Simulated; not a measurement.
# Al₂H₂Cl₄: one molecule under many settings

How do the results and run time of Al₂H₂Cl₄ respond when the settings are drawn wide?

Method: the settings change from run to run; program: unnamed code, Gaussian basis.

## 1. The geometry

An earlier PBE0-D4 in a triple-zeta def2 set relaxation fixed the geometry.

SMILES `[Cl][Al@H-]1[Cl+][Al@@H-]([Cl])[Cl+]1`, 8 atoms, charge 0, spin multiplicity 1.

Atoms are counted from 1 here; the program's logs count them from 0.

Bond lengths: Cl1–Al2 2.088 Å, Al2–Cl3 2.283 Å, Al2–Cl6 2.283 Å, Al2–H7 1.562 Å, Cl3–Al4 2.283 Å, Al4–Cl5 2.088 Å, Al4–Cl6 2.283 Å, Al4–H8 1.562 Å. Angles: Cl1–Al2–Cl3 108.7°, Cl1–Al2–Cl6 108.7°, Cl1–Al2–H7 123.6°, Cl3–Al2–Cl6 90.9°, Cl3–Al2–H7 110.0°, Cl6–Al2–H7 110.0°, Al2–Cl3–Al4 89.1°, Cl3–Al4–Cl5 108.7°, Cl3–Al4–Cl6 90.9°, Cl3–Al4–H8 110.0°, Cl5–Al4–Cl6 108.7°, Cl5–Al4–H8 123.6°, Cl6–Al4–H8 110.0°, Al2–Cl6–Al4 89.1°.

Coordinates:

```xyz
8
charge 0, multiplicity 1
Cl    1.7337    0.4483   -2.4863
Al    1.5205    0.3089   -0.4136
Cl    0.3580   -1.5937    0.0775
Al   -1.4379   -0.3043    0.6468
Cl   -2.9064   -0.5132   -0.8232
Cl   -0.2491    1.5998    0.2300
H     2.7035    0.4857    0.5912
H    -1.7224   -0.4314    2.1775
```

## 2. revPBE/aug-cc-pVTZ

Options: atoms shaken by 0.15 Å, D3(BJ) with three-body dispersion.

in.yaml

```yaml
crystal:
  periodic: [false, false, false]
  atoms:
    - {symbol: Cl, position_ang: [1.557834, 0.308736, -2.573520]}
    - {symbol: Al, position_ang: [1.236903, 0.100352, -0.442470]}
    - {symbol: Cl, position_ang: [0.113361, -1.598458, -0.133091]}
    - {symbol: Al, position_ang: [-1.455907, -0.491910, 0.626133]}
    - {symbol: Cl, position_ang: [-3.118279, -0.536193, -0.801412]}
    - {symbol: Cl, position_ang: [-0.169849, 1.616196, 0.181096]}
    - {symbol: H, position_ang: [2.748721, 0.386677, 0.742865]}
    - {symbol: H, position_ang: [-1.649634, -0.657682, 2.160834]}
basis:
  gaussian: {orbitals: aug-cc-pVTZ}
hamiltonian: {xc: {name: revPBE}, dispersion: d3bjatm}
output: {forces: true}
```

Run with:

```
> dft run in.yaml --threads 4 --pin off --events-out ev --progress --plain --max-ram 10444MiB
```

What it wrote:

```text
Functional definition: revPBE
  name "revPBE"
  cite "Zhang & Yang, Phys. Rev. Lett. 80, 890 (1998) doi:10.1103/PhysRevLett.80.890"
  cite "Perdew, Burke & Ernzerhof, Phys. Rev. Lett. 77, 3865 (1996) doi:10.1103/PhysRevLett.77.3865"
  parameter kappa = 1.245
  parameter beta = 0.06672455060314922
  exchange = pbe_x(kappa = kappa, mu = beta*pi^2/3)
  correlation = pbe_c(beta = beta)
2208 factors; their error is unknown
mean field evaluation 1: about -63311.6630 eV, gradient 3.0e1 eV
mean field evaluation 2: about -63311.5405 eV, gradient 3.3e1 eV
mean field evaluation 4: about -63314.3659 eV, gradient 1.7e0 eV
mean field evaluation 8: about -63314.3756 eV, gradient 3.7e-2 eV
mean field evaluation 16: about -63314.3095 eV, gradient 2.0e-4 eV
mean field -63314.30949809 eV, -2326.7579580743 hartree, gradient 5.3e-5 eV, S^2 0.000000; 0 other end points of the search recorded, 0 dependent functions left out
the calculation of the forces begins
reference -63314.30959651 eV, -2326.7579616911 hartree; 48, 48 occupied and 298, 298 virtual orbitals, 2208 factors
Total energy: -63315.04512926 eV, -2326.7849920212 hartree
Atom 0 at     1.557834     0.308736    -2.573520 Å, force    -0.054816    -0.166670     0.457148 eV/Å
Atom 1 at     1.236903     0.100352    -0.442470 Å, force     4.816614     2.816717    -0.128093 eV/Å
Atom 2 at     0.113361    -1.598458    -0.133091 Å, force     0.549676    -4.206825    -0.517512 eV/Å
Atom 3 at    -1.455907    -0.491910     0.626133 Å, force    -2.985047     2.089832     0.190126 eV/Å
Atom 4 at    -3.118279    -0.536193    -0.801412 Å, force     0.772357     0.043753     0.659091 eV/Å
Atom 5 at    -0.169849     1.616196     0.181096 Å, force    -1.306937    -0.001373     0.504044 eV/Å
Atom 6 at     2.748721     0.386677     0.742865 Å, force    -1.781715    -0.607144    -1.394240 eV/Å
Atom 7 at    -1.649634    -0.657682     2.160834 Å, force    -0.010131     0.031710     0.229436 eV/Å
Dipole moment:    -0.137812    -0.333057     0.457879 e Å
```

Run time: 8.5 s. Hardware: 4 threads of Arm Neoverse V2, shared host; peak memory 0.86 GiB.

Largest force 5.581 eV/Å, dipole 2.80 D.

## 3. wB97M-V/def2-mTZVPP

This run has high accuracy.

in.yaml

```yaml
crystal:
  periodic: [false, false, false]
  atoms:
    - {symbol: Cl, position_ang: [1.733726, 0.448329, -2.486273]}
    - {symbol: Al, position_ang: [1.520538, 0.308851, -0.413579]}
    - {symbol: Cl, position_ang: [0.358046, -1.593696, 0.077480]}
    - {symbol: Al, position_ang: [-1.437907, -0.304290, 0.646764]}
    - {symbol: Cl, position_ang: [-2.906434, -0.513249, -0.823180]}
    - {symbol: Cl, position_ang: [-0.249099, 1.599758, 0.229991]}
    - {symbol: H, position_ang: [2.703513, 0.485722, 0.591244]}
    - {symbol: H, position_ang: [-1.722383, -0.431434, 2.177542]}
basis:
  gaussian: {orbitals: def2-mTZVPP}
hamiltonian: {xc: {name: wB97M-V}}
accuracy: high
```

Same command.

What it wrote:

```text
Functional definition: wB97M-V
  name "wB97M-V"
  cite "Mardirossian & Head-Gordon, J. Chem. Phys. 144, 214110 (2016) doi:10.1063/1.4952647"
  cite "Becke, J. Chem. Phys. 107, 8554 (1997) doi:10.1063/1.475007"
  cite "Vydrov & Van Voorhis, J. Chem. Phys. 133, 244103 (2010) doi:10.1063/1.3521275"
  # Of w^i u^j: cxij and so on, Table III.
  parameter omega = 0.3/bohr
  parameter cx = 0.15
  parameter cx01 = 1.007
  parameter cx10 = 0.259
  parameter css00 = 0.443
  parameter css04 = -1.437
  parameter css10 = -4.535
  parameter css20 = -3.390
  parameter css43 = 4.278
  parameter cos00 = 1.000
  parameter cos10 = 1.358
  parameter cos20 = 2.924
  parameter cos21 = -8.812
  parameter cos60 = -1.390
  parameter cos61 = 9.142
  parameter b = 6.0
  parameter c = 0.01
  gx(w, u) = 1 - cx + cx01*u + cx10*w
  gss(w, u) = css00 + css04*u^4 + css10*w + css20*w^2 + css43*w^4*u^3
  gos(w, u) = cos00 + cos10*w + (cos20 + cos21*u)*w^2 + (cos60 + cos61*u)*w^6
  exchange = spin_sum(e_x_unif_sr(omega)*gx(b97_w, b97_u_x)) + cx*exact_x_sr(omega) + exact_x_lr(omega)
  correlation = spin_sum(e_c_pw_mod_same_spin*gss(b97_w, b97_u_same))
      + integral(e_c_pw_mod_opposite_spin*gos(b97_w_opposite, b97_u_opposite)) + vv10(b, c)
3096 factors; integrals over basis functions are off by at most 3.3e-8 eV
591 factors; integrals over basis functions are off by at most 2.0e-9 eV
mean field evaluation 1: about -63322.1840 eV, gradient 2.2e1 eV
mean field evaluation 2: about -63323.1350 eV, gradient 1.6e1 eV
mean field evaluation 4: about -63323.6767 eV, gradient 4.4e-1 eV
mean field evaluation 8: about -63323.7562 eV, gradient 9.7e-3 eV
mean field evaluation 16: about -63323.7562 eV, gradient 8.0e-6 eV
mean field -63323.75616497 eV, -2327.1051166792 hartree, gradient 4.5e-8 eV, S^2 0.000000; 0 other end points of the search recorded, 0 dependent functions left out
reference -63323.75617062 eV, -2327.1051168868 hartree; 48, 48 occupied and 114, 114 virtual orbitals, 3096 factors
Total energy: -63323.75617062 eV, -2327.1051168868 hartree
```

Run time: 54 s. Hardware: 4 threads of Arm Neoverse V2, shared host; peak memory 1.5 GiB.

## 4. PBE-QIDH/cc-pVTZ-DK

This run has high accuracy.

in.yaml, as its differences from that of step 3:

```diff
@@ -12,4 +12,4 @@
 basis:
-  gaussian: {orbitals: def2-mTZVPP}
-hamiltonian: {xc: {name: wB97M-V}}
+  gaussian: {orbitals: cc-pVTZ-DK}
+hamiltonian: {xc: {name: PBE-QIDH}}
 accuracy: high
```

The command is unchanged.

What it wrote:

```text
Functional definition: PBE-QIDH
  name "PBE-QIDH"
  cite "Brémond, Sancho-García, Pérez-Jiménez & Adamo, J. Chem. Phys. 141, 031101 (2014) doi:10.1063/1.4890314"
  cite "Perdew, Burke & Ernzerhof, Phys. Rev. Lett. 77, 3865 (1996) doi:10.1103/PhysRevLett.77.3865"
  parameter a = 3^(-1/3)
  parameter c = 1/3
  exchange = (1 - a)*pbe_x + a*exact_x
  correlation = (1 - c)*pbe_c + c*(mp2_os + mp2_ss)
3925 factors; integrals over basis functions are off by at most 3.9e-9 eV
mean field evaluation 1: about -63458.8432 eV, gradient 1.9e1 eV
mean field evaluation 2: about -63459.1246 eV, gradient 2.0e1 eV
mean field evaluation 4: about -63460.3463 eV, gradient 1.8e0 eV
mean field evaluation 8: about -63460.3662 eV, gradient 1.0e-1 eV
mean field evaluation 16: about -63460.3662 eV, gradient 6.1e-5 eV
mean field -63460.36621849 eV, -2332.1254435485 hartree, gradient 4.9e-8 eV, S^2 0.000000; 0 other end points of the search recorded, 0 dependent functions left out
30 core orbitals not correlated: weight in the atoms' cores, before any rotation towards them, 1.000 or more for the frozen orbitals, at most 0.000 for the correlated occupied ones
reference -63460.36621979 eV, -2332.1254435959 hartree; 18, 18 occupied and 184, 184 virtual orbitals, 3925 factors
second order -28.05501816 eV of doubles, -0.00000000 eV of singles
Total energy: -63469.71789251 eV, -2332.4691112296 hartree
Relativity: scalar
```

Run time: 26 s. Hardware: 4 threads of Arm Neoverse V2, shared host; peak memory 1.7 GiB.

## 5. r2SCANh/def2-mTZVPP

Set apart from the defaults: charge -1, multiplicity 2, finite nuclei, a point charge of -1.00 e beside it, D3(BJ) with three-body dispersion, high accuracy.

in.yaml, as its differences from that of step 4:

```diff
@@ -12,4 +12,7 @@
 basis:
-  gaussian: {orbitals: cc-pVTZ-DK}
-hamiltonian: {xc: {name: PBE-QIDH}}
+  gaussian: {orbitals: def2-mTZVPP, nuclear_model: gaussian, point_charges: [{charge: -1.00, position_ang: [6.585, -0.687, 0.426]}]}
+total_charge: -1
+magnetization: {spin_polarized: true, initial_magnetization: 1}
+hamiltonian: {xc: {name: r2SCANh}, dispersion: d3bjatm}
 accuracy: high
+output: {forces: true}
```

Launched as before.

What it wrote:

```text
Functional definition: r2SCANh
  name "r2SCANh"
  cite "Bursch, Neugebauer, Ehlert & Grimme, J. Chem. Phys. 156, 134105 (2022) doi:10.1063/5.0086040"
  cite "Furness, Kaplan, Ning, Perdew & Sun, J. Phys. Chem. Lett. 11, 8208 (2020) doi:10.1021/acs.jpclett.0c02405"
  cite "Furness, Kaplan, Ning, Perdew & Sun, J. Phys. Chem. Lett. 11, 9248 (2020) doi:10.1021/acs.jpclett.0c03077"
  parent r2scan
  parameter a = 0.1
  parameter k0 = 0.174
  parameter k1 = 0.065
  parameter a1 = 4.9479
  exchange = (1 - a)*r2scan_x(k0 = k0, k1 = k1, a1 = a1) + a*exact_x
  correlation = r2scan_c
3102 factors; integrals over basis functions are off by at most 4.6e-8 eV
mean field evaluation 1: about -63318.1119 eV, gradient 1.2e1 eV
mean field evaluation 2: about -63317.5926 eV, gradient 1.6e1 eV
mean field evaluation 4: about -63319.2506 eV, gradient 1.2e0 eV
mean field evaluation 8: about -63319.3069 eV, gradient 1.2e-1 eV
mean field evaluation 16: about -63319.3071 eV, gradient 1.1e-3 eV
mean field evaluation 32: about -63318.4628 eV, gradient 2.8e0 eV
mean field -63319.30712666 eV, -2326.9416175367 hartree, gradient 7.5e-8 eV, S^2 0.755962; 3 other end points of the search recorded, 0 dependent functions left out
the calculation of the forces begins
reference -63319.30713085 eV, -2326.9416176907 hartree; 49, 48 occupied and 113, 114 virtual orbitals, 3102 factors
Total energy: -63319.41742932 eV, -2326.9456710849 hartree
Atom 0 at     1.733726     0.448329    -2.486273 Å, force     0.020916     0.046770    -0.983128 eV/Å
Atom 1 at     1.520538     0.308851    -0.413579 Å, force     0.734994     0.136517     0.757666 eV/Å
Atom 2 at     0.358046    -1.593696     0.077480 Å, force     0.339375     0.032977    -0.240429 eV/Å
Atom 3 at    -1.437907    -0.304290     0.646764 Å, force    -0.689597    -0.151254     1.670245 eV/Å
Atom 4 at    -2.906434    -0.513249    -0.823180 Å, force    -0.897881    -0.174118    -1.058557 eV/Å
Atom 5 at    -0.249099     1.599758     0.229991 Å, force     0.400168     0.249628    -0.255438 eV/Å
Atom 6 at     2.703513     0.485722     0.591244 Å, force    -0.044554    -0.005190    -0.051265 eV/Å
Atom 7 at    -1.722383    -0.431434     2.177542 Å, force    -0.094259    -0.097521     0.132277 eV/Å
Dipole moment:     0.925232     0.042919    -0.284739 e Å
```

Wall time 44 s (4 threads of Arm Neoverse V2, shared host); peak memory 1.6 GiB.

Largest force 1.813 eV/Å, ⟨S²⟩ 0.756.

## 6. B2GP-PLYP/pcseg-2

Options: charge +1, multiplicity 2, a point charge of 0.50 e beside it.

in.yaml, as its differences from that of step 5:

```diff
@@ -12,7 +12,6 @@
 basis:
-  gaussian: {orbitals: def2-mTZVPP, nuclear_model: gaussian, point_charges: [{charge: -1.00, position_ang: [6.585, -0.687, 0.426]}]}
-total_charge: -1
+  gaussian: {orbitals: pcseg-2, point_charges: [{charge: 0.50, position_ang: [6.215, 0.011, -0.102]}]}
+total_charge: 1
 magnetization: {spin_polarized: true, initial_magnetization: 1}
-hamiltonian: {xc: {name: r2SCANh}, dispersion: d3bjatm}
-accuracy: high
+hamiltonian: {xc: {name: B2GP-PLYP}}
 output: {forces: true}
```

The command is unchanged.

What it wrote:

```text
Functional definition: B2GP-PLYP
  name "B2GP-PLYP"
  cite "Karton, Tarnopolsky, Lamère, Schatz & Martin, J. Phys. Chem. A 112, 12868 (2008) doi:10.1021/jp801805p"
  cite "Becke, Phys. Rev. A 38, 3098 (1988) doi:10.1103/PhysRevA.38.3098"
  cite "Lee, Yang & Parr, Phys. Rev. B 37, 785 (1988) doi:10.1103/PhysRevB.37.785"
  parameter a = 0.65
  parameter c = 0.36
  exchange = (1 - a)*b88_x + a*exact_x
  correlation = (1 - c)*lyp_c + c*(mp2_os + mp2_ss)
1498 factors; integrals over basis functions are off by at most 1.1e-3 eV
mean field evaluation 1: about -63274.6283 eV, gradient 2.1e1 eV
mean field evaluation 2: about -63274.7454 eV, gradient 2.1e1 eV
mean field evaluation 4: about -63277.2575 eV, gradient 7.8e0 eV
mean field evaluation 8: about -63277.6748 eV, gradient 1.1e0 eV
mean field evaluation 16: about -63277.8461 eV, gradient 2.5e-1 eV
mean field evaluation 32: about -63277.8573 eV, gradient 8.4e-4 eV
mean field evaluation 64: about -63277.8290 eV, gradient 1.8e0 eV
mean field evaluation 96: about -63276.2707 eV, gradient 1.5e1 eV
mean field -63277.85733660 eV, -2325.4183658479 hartree, gradient 6.5e-6 eV, S^2 0.765570; 8 other end points of the search recorded, 0 dependent functions left out
30 core orbitals not correlated: weight in the atoms' cores, before any rotation towards them, 1.000 or more for the frozen orbitals, at most 0.000 for the correlated occupied ones
reference -63277.85749456 eV, -2325.4183716526 hartree; 18, 17 occupied and 184, 185 virtual orbitals, 1498 factors
second order -26.33877014 eV of doubles, -0.00000000 eV of singles
the calculation of the forces begins
Total energy: -63287.33945181 eV, -2325.7668271545 hartree
Atom 0 at     1.733726     0.448329    -2.486273 Å, force    -0.114101    -0.066816     0.498437 eV/Å
Atom 1 at     1.520538     0.308851    -0.413579 Å, force     0.625340     0.225011    -0.583234 eV/Å
Atom 2 at     0.358046    -1.593696     0.077480 Å, force    -0.815844     0.186243     0.342543 eV/Å
Atom 3 at    -1.437907    -0.304290     0.646764 Å, force     2.510030     0.563391    -1.192726 eV/Å
Atom 4 at    -2.906434    -0.513249    -0.823180 Å, force    -0.737971    -0.137793    -0.067670 eV/Å
Atom 5 at    -0.249099     1.599758     0.229991 Å, force    -0.676396    -0.533063     0.310303 eV/Å
Atom 6 at     2.703513     0.485722     0.591244 Å, force    -0.203747    -0.074861    -0.077636 eV/Å
Atom 7 at    -1.722383    -0.431434     2.177542 Å, force    -0.704313    -0.173238     0.773409 eV/Å
Dipole moment:    -1.476764    -0.292691     0.920245 e Å
```

Wall time 70 s (4 threads of Arm Neoverse V2, shared host); peak memory 1.2 GiB.

Largest force 2.836 eV/Å, ⟨S²⟩ 0.766.

[end of part 1 of 2]
